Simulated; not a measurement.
# TiO2 (Baddeleyite): field gradients as cell or settings change, part 2 of 4

Aim: follow the field gradients at the nuclei of TiO2 (Baddeleyite) through further changes. The cell is a COD entry. Its positions were relaxed in an earlier run. Planned: z stretched by -3 %, ions relaxed; z stretched by -2 %, ions relaxed; z stretched by -1 %, ions relaxed; z stretched by +1 %, ions relaxed.

DFT, PBE, plane-wave PAW, default files, scalar-relativistic. Earlier steps stand in the parts before.

### Step 3. Z stretched by -2 %, ions relaxed

File input.yaml:

```yaml
crystal:
  lattice:
    - [4.589, 0.0, 0.0]
    - [0.0, 4.849, 0.0]
    - [-0.7081993865, 0.0, 4.5890952162]
  atoms:
    - { symbol: Ti, position: [0.2789943989, 0.046551561, 0.2112229557] }
    - { symbol: Ti, position: [0.7210056011, 0.546551561, 0.2887770443] }
    - { symbol: Ti, position: [0.7210056011, 0.953448439, 0.7887770443] }
    - { symbol: Ti, position: [0.2789943989, 0.453448439, 0.7112229557] }
    - { symbol: O, position: [0.0855917885, 0.3732413166, 0.3028118073] }
    - { symbol: O, position: [0.9144082115, 0.8732413166, 0.1971881927] }
    - { symbol: O, position: [0.9144082115, 0.6267586834, 0.6971881927] }
    - { symbol: O, position: [0.0855917885, 0.1267586834, 0.8028118073] }
    - { symbol: O, position: [0.4338385079, 0.7639177056, 0.4895583134] }
    - { symbol: O, position: [0.5661614921, 0.2639177056, 0.0104416866] }
    - { symbol: O, position: [0.5661614921, 0.2360822944, 0.5104416866] }
    - { symbol: O, position: [0.4338385079, 0.7360822944, 0.9895583134] }
kpoints:
  mp_grid: { grid: [7, 6, 7] }
scf:
  occupations: { method: fermi_dirac, width: 0.02 }
hamiltonian:
  xc: pbe
  pseudopotentials: { kind: paw }
output:
  forces: true
  stress: true
  populations: true
  efg:
    quadrupole_moments_barn: { Ti: 0.247, O: -0.02558 }
    contact_densities: true
relax:
  f_tol: 0.02
  max_steps: 60
```

Launch:

```console
$ dft run input.yaml --threads 4 --pin off --max-ram 8192MiB --backend cpu --events-out ev --progress --plain --runs-dir out
```

Output:

```text
Warning: output.stress: scf.convergence.dr2_threshold = 1e-7 eV (the SCF's general default) is looser than the 1.2e-9 eV advised for a printed stress (1e-10 eV for each atom of the cell: 12). What an SCF threshold leaves in a stress goes as its square root, and in the free energy as the threshold itself, and one threshold admits the most on a small cell: of the crystals measured, under no hybrid functional and no lock of the moments, on runs that ended without the residual-converged pass, on stresses that held no estimate of that error, the worst erred by over 100 MPa in a component at 1e-7 eV an atom and by under 5 at 1e-10. Every solve of this run answers to scf.convergence.dr2_threshold, and the tensor of one is reported: a single SCF on the reported geometry and on this run's grids (its basis.xc_grid and basis.ecutrho_ratio typed), with scf.convergence.dr2_threshold at 1.2e-9 eV or tighter, prints it and tightens no other solve. Else set scf.convergence.dr2_threshold to 1.2e-9 eV or tighter. The threshold is an SCF's pass mark: one that does not reach it within its budget of iterations ends unconverged, or closes short of it on a stop that the run arms, and scf.convergence.dr2_threshold's page says what that costs each kind of run
Warning: RAYON_NUM_THREADS=4 ignored (pool sized by the plan → 4); use --threads N
Engine: dft, x86_64-unknown-linux-gnu
Pseudopotentials: kind: paw
Pseudopotential: Ti, paw, valence charge 12, recommended cutoff 420 eV (normal), Ti.paw
Pseudopotential: O, paw, valence charge 6, recommended cutoff 420 eV (normal), O.paw
Functional definition: PBE
  parameter kappa = 0.804
  parameter beta = 0.06672455060314922
  exchange = pbe_x(kappa = kappa, mu = beta*pi^2/3)
  correlation = pbe_c(beta = beta)
Crystal: 12 atoms, lattice volume = 102.117 Å³
Basis set: ecut = 420 eV, 1981 PW (Γ), exchange–correlation on 64×72×64 points (8 copies of the dense FFT grid, shifted against one another)
Bands: 60, of which v1, the nominal top of the filled ones, is band 48 counted from 1 (47 counted from 0)
Symmetry: 4 space group operations
Space group: P21/c (ITA 14), of the structure as read, at distance tolerance 4.7e-5 Å
k-points: 100 of 294
Non-local potential: Ti, projectors of the file, l = 0: 3, l = 1: 2, l = 2: 3, l = 3: 1
Non-local potential: O, projectors of the file, l = 0: 2, l = 1: 2, l = 2: 1
PAW form: soft (Blöchl's): semilocal exchange-correlation on the pseudo side does not see the compensation charge
PAW one-centre angular grid: Ti, 590 points (default); XC on 64 Gauss nodes
PAW one-centre angular grid: O, 110 points (default); XC on 64 Gauss nodes
Initial density: superposition of atomic densities (neutral atoms: chi_scale 0, normalization atom), corrected by the library's trained network
Initial wavefunctions: pseudopotential atomic-orbital guess
Functional: x = pbe(κ = 0.804, μ = 0.2195149727645171), c = pbe(β = 0.06672455060314922)
SCF iter   1: F=—  HF=-14552.601248 eV  |F-HF|=—  |Δ(HF+E_count)|=         —  Δρ=7.39e-3  dr2=3.43e-2  ethr=1.77e-3  ⟨swp⟩=5.6  Hψ=22651  notcnv=0  defer=3
preconditioner: auto → Resta (q_TF=auto, 2.700 Å⁻¹)  ε∞=4.8  [insulator: Δε(μ)=2.396 eV  Ē_g=17.595 eV  σ=0.020 eV  W_gap=1.00  n_scr=28 (ndim 8)  ℏωp=34.5 eV  f_vac=0.000  D(μ)=0.00/eV (n_scr^D=0)  ε∞_Penn≈4.8]
SCF iter   2: F=—  HF=-14552.600884 eV  |F-HF|=—  |Δ(HF+E_count)|=   3.65e-4  Δρ=3.30e-3  dr2=4.86e-3  ethr=3.57e-5  ⟨swp⟩=2.0  Hψ=7500  notcnv=0  defer=600
SCF iter   3: F=—  HF=-14552.602785 eV  |F-HF|=—  |Δ(HF+E_count)|=   1.90e-3  Δρ=7.52e-4  dr2=2.53e-4  ethr=5.06e-6  ⟨swp⟩=2.0  Hψ=8379  notcnv=0  defer=600
SCF iter   4: F=—  HF=-14552.602953 eV  |F-HF|=—  |Δ(HF+E_count)|=   1.68e-4  Δρ=1.01e-4  dr2=1.20e-5  ethr=2.63e-7  ⟨swp⟩=2.2  Hψ=9308  notcnv=0  defer=600
iter 5 did not close the SCF: its close was put off for the readings that it lacked (scf_convergence_deferred on its scf_iter line)
SCF iter   5: F=-14552.602955 eV  HF=-14552.602956 eV  |F-HF|=1.13e-6  |Δ(HF+E_count)|=   3.07e-6  Δρ=5.18e-5  dr2=1.94e-6  ethr=1.25e-8  ⟨swp⟩=2.7  Hψ=9494  notcnv=0  defer=600
SCF iter   6: F=-14552.602956 eV  HF=-14552.602956 eV  |F-HF|=3.23e-8  |Δ(HF+E_count)|=   2.36e-7  Δρ=9.72e-6  dr2=8.87e-8  ethr=2.03e-9  ⟨swp⟩=2.0  Hψ=18031  notcnv=0
SCF 1 converged in 6 iterations: F = -14552.602956 eV  dr2 = 8.87e-8
relax step   1: F+E_penalty+E_count = -14552.60295610 eV  Δ(F+E_penalty+E_count) = +0.000e0 eV  max|allowed force component| = 2.053e-1 eV/Å  Δτ_max = 0.0000 Å  (6 SCF iters, dr2 threshold 1.00e-5 eV, accepted)
Initial density: handed on by an earlier stage of this run
Initial wavefunctions: those handed on with the density
iter 1 solved again at ethr=1.36e-6 eV; its pass at ethr=3.10e-3 eV (dr2=1.30e-3 eV) is discarded
SCF iter   1: F=—  HF=-14552.614215 eV  |F-HF|=—  |Δ(HF+E_count)|=         —  Δρ=1.41e-3  dr2=1.37e-3  ethr=1.36e-6  ⟨swp⟩=2.0  Hψ=17197  notcnv=0  defer=592
preconditioner: auto → Resta (q_TF=auto, 2.700 Å⁻¹)  ε∞=4.8  [insulator: Δε(μ)=2.454 eV  Ē_g=17.613 eV  σ=0.020 eV  W_gap=1.00  n_scr=28 (ndim 8)  ℏωp=34.5 eV  f_vac=0.000  D(μ)=0.00/eV (n_scr^D=0)  ε∞_Penn≈4.8]
SCF iter   2: F=—  HF=-14552.614079 eV  |F-HF|=—  |Δ(HF+E_count)|=   1.36e-4  Δρ=7.56e-4  dr2=4.00e-4  ethr=1.36e-6  ⟨swp⟩=2.0  Hψ=8322  notcnv=0  defer=592
SCF iter   3: F=—  HF=-14552.614027 eV  |F-HF|=—  |Δ(HF+E_count)|=   5.19e-5  Δρ=1.56e-4  dr2=1.93e-5  ethr=4.17e-7  ⟨swp⟩=2.0  Hψ=8051  notcnv=0  defer=592
iter 4 did not close the SCF: its close was put off for the readings that it lacked (scf_convergence_deferred on its scf_iter line)
SCF iter   4: F=-14552.614029 eV  HF=-14552.614028 eV  |F-HF|=4.23e-7  |Δ(HF+E_count)|=   7.38e-7  Δρ=3.54e-5  dr2=8.23e-7  ethr=2.01e-8  ⟨swp⟩=2.0  Hψ=7646  notcnv=0  defer=592
iter 5 did not close the SCF: its close was put off for the readings that it lacked (scf_convergence_deferred on its scf_iter line)
SCF iter   5: F=-14552.614029 eV  HF=-14552.614029 eV  |F-HF|=2.56e-8  |Δ(HF+E_count)|=   5.37e-7  Δρ=8.34e-6  dr2=5.09e-8  ethr=8.57e-10  ⟨swp⟩=2.0  Hψ=8278  notcnv=0  defer=592
SCF iter   6: F=-14552.614029 eV  HF=-14552.614029 eV  |F-HF|=6.18e-11  |Δ(HF+E_count)|=   3.86e-8  Δρ=2.73e-6  dr2=5.97e-9  ethr=5.30e-11  ⟨swp⟩=1.1  Hψ=14893  notcnv=0
SCF 2 converged in 6 iterations: F = -14552.614029 eV  dr2 = 5.97e-9
relax step   2: F+E_penalty+E_count = -14552.61402875 eV  Δ(F+E_penalty+E_count) = -1.107e-2 eV  max|allowed force component| = 1.303e-1 eV/Å  Δτ_max = 0.0170 Å  (6 SCF iters, dr2 threshold 2.64e-6 eV, accepted)
SCF iter   1: F=—  HF=-14552.623967 eV  |F-HF|=—  |Δ(HF+E_count)|=         —  Δρ=2.49e-3  dr2=4.38e-3  ethr=4.57e-5  ⟨swp⟩=4.0  Hψ=12786  notcnv=0  defer=586
preconditioner: auto → Resta (q_TF=auto, 2.700 Å⁻¹)  ε∞=4.8  [insulator: Δε(μ)=2.510 eV  Ē_g=17.595 eV  σ=0.020 eV  W_gap=1.00  n_scr=28 (ndim 8)  ℏωp=34.5 eV  f_vac=0.000  D(μ)=0.00/eV (n_scr^D=0)  ε∞_Penn≈4.8]
SCF iter   2: F=—  HF=-14552.623237 eV  |F-HF|=—  |Δ(HF+E_count)|=   7.29e-4  Δρ=1.42e-3  dr2=1.52e-3  ethr=4.57e-6  ⟨swp⟩=1.0  Hψ=6900  notcnv=0  defer=586
SCF iter   3: F=—  HF=-14552.622967 eV  |F-HF|=—  |Δ(HF+E_count)|=   2.70e-4  Δρ=2.57e-4  dr2=3.53e-5  ethr=1.59e-6  ⟨swp⟩=2.0  Hψ=8209  notcnv=0  defer=586
SCF iter   4: F=—  HF=-14552.622981 eV  |F-HF|=—  |Δ(HF+E_count)|=   1.32e-5  Δρ=7.07e-5  dr2=3.69e-6  ethr=3.68e-8  ⟨swp⟩=2.0  Hψ=7772  notcnv=0  defer=586
iter 5 did not close the SCF: its close was put off for the readings that it lacked (scf_convergence_deferred on its scf_iter line)
SCF iter   5: F=-14552.622983 eV  HF=-14552.622983 eV  |F-HF|=9.68e-8  |Δ(HF+E_count)|=   1.79e-6  Δρ=1.69e-5  dr2=1.73e-7  ethr=3.85e-9  ⟨swp⟩=2.0  Hψ=7988  notcnv=0  defer=586
SCF iter   6: F=-14552.622983 eV  HF=-14552.622983 eV  |F-HF|=2.24e-9  |Δ(HF+E_count)|=   1.28e-7  Δρ=5.14e-6  dr2=2.31e-8  ethr=1.80e-10  ⟨swp⟩=2.0  Hψ=16998  notcnv=0
SCF 3 converged in 6 iterations: F = -14552.622983 eV  dr2 = 2.31e-8
relax step   3: F+E_penalty+E_count = -14552.62298265 eV  Δ(F+E_penalty+E_count) = -8.954e-3 eV  max|allowed force component| = 7.304e-2 eV/Å  Δτ_max = 0.0307 Å  (6 SCF iters, dr2 threshold 1.06e-6 eV, accepted)
[... 10 lines left out ...]
relax step   4: F+E_penalty+E_count = -14552.62395784 eV  Δ(F+E_penalty+E_count) = -9.752e-4 eV  max|allowed force component| = 6.815e-2 eV/Å  Δτ_max = 0.0051 Å  (6 SCF iters, dr2 threshold 1.68e-6 eV, accepted)
[... 10 lines left out ...]
relax step   5: F+E_penalty+E_count = -14552.62453447 eV  Δ(F+E_penalty+E_count) = -5.766e-4 eV  max|allowed force component| = 4.733e-3 eV/Å  Δτ_max = 0.0031 Å  (6 SCF iters, dr2 threshold 1.46e-6 eV, accepted)
iter 1 solved again at ethr=1.99e-12 eV; its pass at ethr=3.10e-3 eV (dr2=1.92e-9 eV) is discarded
SCF iter   1: F=—  HF=-14552.624537 eV  |F-HF|=—  |Δ(HF+E_count)|=         —  Δρ=2.98e-6  dr2=1.87e-9  ethr=1.99e-12  ⟨swp⟩=2.2  Hψ=18058  notcnv=0  defer=585
preconditioner: auto → Resta (q_TF=auto, 2.700 Å⁻¹)  ε∞=4.8  [insulator: Δε(μ)=2.553 eV  Ē_g=17.592 eV  σ=0.020 eV  W_gap=1.00  n_scr=28 (ndim 8)  ℏωp=34.5 eV  f_vac=0.000  D(μ)=0.00/eV (n_scr^D=0)  ε∞_Penn≈4.8]
iter 2 did not close the SCF: its close was put off for the readings that it lacked (scf_convergence_deferred on its scf_iter line)
SCF iter   2: F=-14552.624534 eV  HF=-14552.624534 eV  |F-HF|=7.19e-10  |Δ(HF+E_count)|=   2.34e-6  Δρ=1.32e-6  dr2=4.32e-10  ethr=1.95e-12  ⟨swp⟩=3.0  Hψ=12539  notcnv=0  defer=585
iter 3 did not close the SCF: its close was put off for the readings that it lacked (scf_convergence_deferred on its scf_iter line)
SCF iter   3: F=-14552.624534 eV  HF=-14552.624534 eV  |F-HF|=3.58e-10  |Δ(HF+E_count)|=  4.26e-10  Δρ=9.06e-7  dr2=2.11e-10  ethr=1.00e-12  ⟨swp⟩=1.0  Hψ=5415  notcnv=0  defer=585
iter 4 did not close the SCF: its close was put off for the readings that it lacked (scf_convergence_deferred on its scf_iter line)
SCF iter   4: F=-14552.624534 eV  HF=-14552.624534 eV  |F-HF|=0.00e0  |Δ(HF+E_count)|=  4.06e-10  Δρ=7.18e-8  dr2=5.23e-12  ethr=1.00e-12  ⟨swp⟩=1.7  Hψ=5607  notcnv=0  defer=585
iter 5 did not close the SCF: its close was put off for the readings that it lacked (scf_convergence_deferred on its scf_iter line)
SCF iter   5: F=-14552.624534 eV  HF=-14552.624534 eV  |F-HF|=1.82e-11  |Δ(HF+E_count)|=  1.82e-11  Δρ=1.97e-7  dr2=7.48e-12  ethr=1.00e-12  ⟨swp⟩=1.0  Hψ=5415  notcnv=0  defer=585
SCF iter   6: F=-14552.624534 eV  HF=-14552.624534 eV  |F-HF|=9.09e-12  |Δ(HF+E_count)|=  1.27e-11  Δρ=1.14e-7  dr2=2.60e-12  ethr=1.00e-12  ⟨swp⟩=1.0  Hψ=11815  notcnv=0
SCF 6 converged in 6 iterations: F = -14552.624534 eV  dr2 = 2.60e-12
relax step   6: F+E_penalty+E_count = -14552.62453447 eV  Δ(F+E_penalty+E_count) = -8.367e-11 eV  max|allowed force component| = 4.733e-3 eV/Å  Δτ_max = 0.0000 Å  (6 SCF iters, accepted)
NSCF: frozen V_eff on 100 k-points
the band table was solved once a step of the walk had ended and its energy, with any forces and stress, was formed, with the checks that follow a solve (26847 applications of the Hamiltonian). They found nothing against the state; the energy, forces and stress were not computed again (output.eigenvalues in the input reference)
SCF converged after 6 iterations
Free energy (F): -14552.624534 eV
Harris-Foulkes:  -14552.624534 eV  (|F-HF|=9.09e-12)
Internal energy: -14552.624534 eV  (E = F + TS)
E sigma→0 (E₀):  -14552.624534 eV
Fermi energy:    13.660785 eV
--- Per-component energies (eV) ---
  E_band       = -458.178310
  E_kinetic    = 2529.763275
  E_local      = -5036.587960  (includes V_loc(G=0)·N_el)
  E_nonlocal   = 397.295246
  E_hartree    = 1935.792168
  E_xc         = -994.979892
  E_vxc        = -1261.431916  (∫ρ·V_xc dr)
  E_paw        = -5449.398320  (= ΣΔE_a)
  E_vpaw       = -958.821894  (= ΣTr[D̂ρ^β])
  E_aug_tail   = 0.020601  (compensation charges beyond the density's cutoff)
  E_ewald      = -7934.529653
  E_smearing   = -0.000000  (= −TS)
  E_closure    = -0.000000  (closes the sum)
  Σ components = -14552.624534   (vs F -14552.624534, Δ=0.00e0)
--- Forces (eV/Å), atoms counted from 1 ---
  atom   1  Ti    -0.00113449     0.00131117    -0.00170289
  atom   2  Ti     0.00113449     0.00131117     0.00170289
  atom   3  Ti     0.00113449    -0.00131117     0.00170289
  atom   4  Ti    -0.00113449    -0.00131117    -0.00170289
  atom   5  O     -0.00204372    -0.00171012    -0.00133309
  atom   6  O      0.00204372    -0.00171012     0.00133309
  atom   7  O      0.00204372     0.00171012     0.00133309
  atom   8  O     -0.00204372     0.00171012    -0.00133309
  atom   9  O      0.00473303     0.00173029     0.00121898
  atom  10  O     -0.00473303     0.00173029    -0.00121898
  atom  11  O     -0.00473303    -0.00173029    -0.00121898
  atom  12  O      0.00473303    -0.00173029     0.00121898
  max |Σ_I F_I| component: 0.00e0 eV/Å
--- Stress (GPa, compression-positive) ---
       31.784195      -0.000000       1.464393
       -0.000000      32.604373      -0.000000
        1.464393      -0.000000      35.812882
  P = ⅓ Tr σ = 33.4005 GPa (334.005 kbar)
--- PAW observables at the nuclei: V_zz in 10²¹ V/m², potentials from the cell's mean, atoms counted from 1 ---
  atom   1  Ti V_zz =    +4.539374   η = 0.7057   by run symmetry: allowed   C_q = +27.1111 MHz
            electrostatic potential = -2531.161974 V   contact ρ = 56791.673649 e/Å³
  atom   2  Ti V_zz =    +4.539374   η = 0.7057   by run symmetry: allowed   C_q = +27.1111 MHz
            electrostatic potential = -2531.161974 V   contact ρ = 56791.673649 e/Å³
  atom   3  Ti V_zz =    +4.539374   η = 0.7057   by run symmetry: allowed   C_q = +27.1111 MHz
            electrostatic potential = -2531.161974 V   contact ρ = 56791.673649 e/Å³
  atom   4  Ti V_zz =    +4.539374   η = 0.7057   by run symmetry: allowed   C_q = +27.1111 MHz
            electrostatic potential = -2531.161974 V   contact ρ = 56791.673649 e/Å³
  atom   5  O  V_zz =    -2.914738   η = 0.7744   by run symmetry: allowed   C_q = +1.8028 MHz
            electrostatic potential = -628.542961 V   contact ρ = 2157.553512 e/Å³
  atom   6  O  V_zz =    -2.914738   η = 0.7744   by run symmetry: allowed   C_q = +1.8028 MHz
            electrostatic potential = -628.542961 V   contact ρ = 2157.553512 e/Å³
  atom   7  O  V_zz =    -2.914738   η = 0.7744   by run symmetry: allowed   C_q = +1.8028 MHz
            electrostatic potential = -628.542961 V   contact ρ = 2157.553512 e/Å³
  atom   8  O  V_zz =    -2.914738   η = 0.7744   by run symmetry: allowed   C_q = +1.8028 MHz
            electrostatic potential = -628.542961 V   contact ρ = 2157.553512 e/Å³
  atom   9  O  V_zz =    -1.960691   η = 0.5107   by run symmetry: allowed   C_q = +1.2127 MHz
            electrostatic potential = -628.216315 V   contact ρ = 2157.114614 e/Å³
  atom  10  O  V_zz =    -1.960691   η = 0.5107   by run symmetry: allowed   C_q = +1.2127 MHz
            electrostatic potential = -628.216315 V   contact ρ = 2157.114614 e/Å³
  atom  11  O  V_zz =    -1.960691   η = 0.5107   by run symmetry: allowed   C_q = +1.2127 MHz
            electrostatic potential = -628.216315 V   contact ρ = 2157.114614 e/Å³
  atom  12  O  V_zz =    -1.960691   η = 0.5107   by run symmetry: allowed   C_q = +1.2127 MHz
            electrostatic potential = -628.216315 V   contact ρ = 2157.114614 e/Å³
--- Band table (eV; the first three rows and the last of 100) ---
  k-point 0: bands = ["-43.8826", "-43.8245", "-43.8136", "-43.8073", "-20.4895", "-20.4279", "-20.4119", "-20.2205", "-20.2135", "-20.1440", "-20.1191", "-20.0845", "-20.0608", "-20.0514", "-20.0020", "-19.9390", "-6.8004", "-5.0283", "-4.5450", "-4.3487", "-4.1358", "-4.1110", "-4.0792", "-4.0198", "6.0912", "6.3639", "6.8128", "6.9664", "7.2301", "7.3729", "8.2072", "8.3977", "8.6320", "8.8408", "8.9006", "9.5803", "9.7011", "10.2201", "10.2874", "10.3741", "10.4276", "10.8815", "11.3745", "11.5127", "11.7363", "12.0412", "12.2724", "12.3987", "15.1503", "15.3047", "15.5607", "15.7764", "15.9645", "16.6245", "16.6720", "16.6862", "16.7136", "17.5268", "17.6450", "17.7128"]
  k-point 1: bands = ["-43.8792", "-43.8253", "-43.8138", "-43.8098", "-20.4769", "-20.4187", "-20.3926", "-20.2514", "-20.1869", "-20.1684", "-20.1148", "-20.0954", "-20.0523", "-20.0455", "-20.0051", "-19.9619", "-6.7032", "-4.9937", "-4.6967", "-4.3620", "-4.1266", "-4.1131", "-4.1114", "-3.9916", "6.1887", "6.3486", "7.0130", "7.1242", "7.2247", "7.4405", "8.1499", "8.4102", "8.5416", "8.6822", "9.1473", "9.3802", "9.8162", "10.0192", "10.2720", "10.3823", "10.6569", "10.9482", "11.1786", "11.3034", "11.4907", "12.0499", "12.2413", "12.3371", "15.2696", "15.2882", "15.5416", "15.7198", "16.0539", "16.6092", "16.6475", "16.6676", "16.8114", "17.3639", "17.5871", "17.6982"]
  k-point 2: bands = ["-43.8696", "-43.8298", "-43.8145", "-43.8142", "-20.4401", "-20.3945", "-20.3428", "-20.2793", "-20.2367", "-20.1508", "-20.1192", "-20.0985", "-20.0446", "-20.0439", "-20.0193", "-20.0137", "-6.4266", "-5.0610", "-4.8952", "-4.4386", "-4.1550", "-4.1547", "-4.0657", "-3.9673", "6.3461", "6.4265", "7.1983", "7.3701", "7.5870", "7.7746", "7.9741", "8.3641", "8.4874", "8.6470", "9.2907", "9.3184", "9.4145", "10.0876", "10.2233", "10.3034", "10.6909", "10.7248", "10.9859", "11.0354", "11.0518", "12.0734", "12.1882", "12.2410", "15.2530", "15.4876", "15.5035", "15.5774", "16.2685", "16.5456", "16.6470", "16.6483", "16.9272", "17.1487", "17.6261", "17.6869"]
  k-point 99: bands = ["-43.8464", "-43.8464", "-43.8175", "-43.8175", "-20.4232", "-20.4232", "-20.3443", "-20.3443", "-20.1882", "-20.1882", "-20.1075", "-20.1075", "-20.0406", "-20.0406", "-19.9991", "-19.9991", "-5.5747", "-5.5747", "-4.5970", "-4.5970", "-4.4137", "-4.4137", "-4.0076", "-4.0076", "6.7174", "6.7174", "7.1242", "7.1242", "7.7031", "7.7031", "8.0170", "8.0170", "8.8513", "8.8513", "9.0603", "9.0603", "9.7108", "9.7108", "10.2646", "10.2646", "10.8675", "10.8675", "11.1004", "11.1004", "11.3384", "11.3384", "11.7901", "11.7901", "15.5151", "15.5151", "15.7681", "15.7681", "16.2784", "16.2784", "16.5036", "16.5036", "16.7736", "16.7736", "17.6466", "17.6466"]
--- Relaxed structure (6 steps of the walk, 6 accepted, 0 SCFs on fresh bases) ---
  F+E_penalty+E_count = -14552.62453447 eV   max|allowed force component| = 4.733e-3 eV/Å
  atoms:
    - { symbol: Ti, position: [0.27753300319476665, 0.04538348452011604, 0.210985264447329] }
    - { symbol: Ti, position: [0.7224669968052334, 0.5453834845201162, 0.28901473555267093] }
    - { symbol: Ti, position: [0.7224669968052334, 0.954616515479884, 0.789014735552671] }
    - { symbol: Ti, position: [0.27753300319476665, 0.454616515479884, 0.7109852644473291] }
    - { symbol: O, position: [0.08790016231686348, 0.37970267733494717, 0.2946999870519648] }
    - { symbol: O, position: [0.9120998376831365, 0.879702677334947, 0.2053000129480352] }
    - { symbol: O, position: [0.9120998376831364, 0.6202973226650531, 0.7053000129480353] }
    - { symbol: O, position: [0.08790016231686348, 0.12029732266505297, 0.7946999870519648] }
    - { symbol: O, position: [0.43432511063765866, 0.76388779394654, 0.49154761210333947] }
    - { symbol: O, position: [0.5656748893623411, 0.26388779394653994, 0.008452387896660474] }
    - { symbol: O, position: [0.5656748893623413, 0.23611220605346017, 0.5084523878966606] }
    - { symbol: O, position: [0.43432511063765883, 0.7361122060534602, 0.9915476121033397] }
--- Löwdin populations: 12 sites ---
  site symbol       q [e]
     0     Ti     10.7218
     1     Ti     10.7218
     2     Ti     10.7218
     3     Ti     10.7218
     4      O      6.5897
     5      O      6.5897
     6      O      6.5897
     7      O      6.5897
     8      O      6.6109
     9      O      6.6109
    10      O      6.6109
    11      O      6.6109
  spilling = 0.003237 (of n_electrons = 96.000000)
```

It took 12 s on 4 threads of AMD EPYC 9R45 (Zen 5), shared host; peak memory 0.91 GiB.

Relaxation path:

```
step  energy change (eV)  largest force component (eV/Å)
   1              0.0000                           0.205
   2             -0.0111                           0.130
   3             -0.0200                           0.073
   4             -0.0210                           0.068
   5             -0.0216                           0.005
   6             -0.0216                           0.005
```

Atom 8 and its like (O) moved farthest, 0.051 Å; the mean move was 0.023 Å.

The run ends with gap on the mesh 2.55 eV, largest force 0.005 eV/Å, pressure 33.4 GPa.

Beside the values of step 2 (V_zz in 10²¹ V/m²):

```
site         atoms  V_zz, step 2  V_zz, step 3  η, step 2  η, step 3
  Ti    1, 2, 3, …          4.69          4.54       0.64       0.71
  O5    5, 6, 7, …         -2.95         -2.91       0.77       0.77
  O9  9, 10, 11, …         -2.13         -1.96       0.46       0.51
```

The sizes of the gradients above 0.15 moved by 3 % in the median, 8 % at the site that moves most (small gradients counted from 0.15; O9, -2.13 to -1.96).

[end of part 2 of 4]
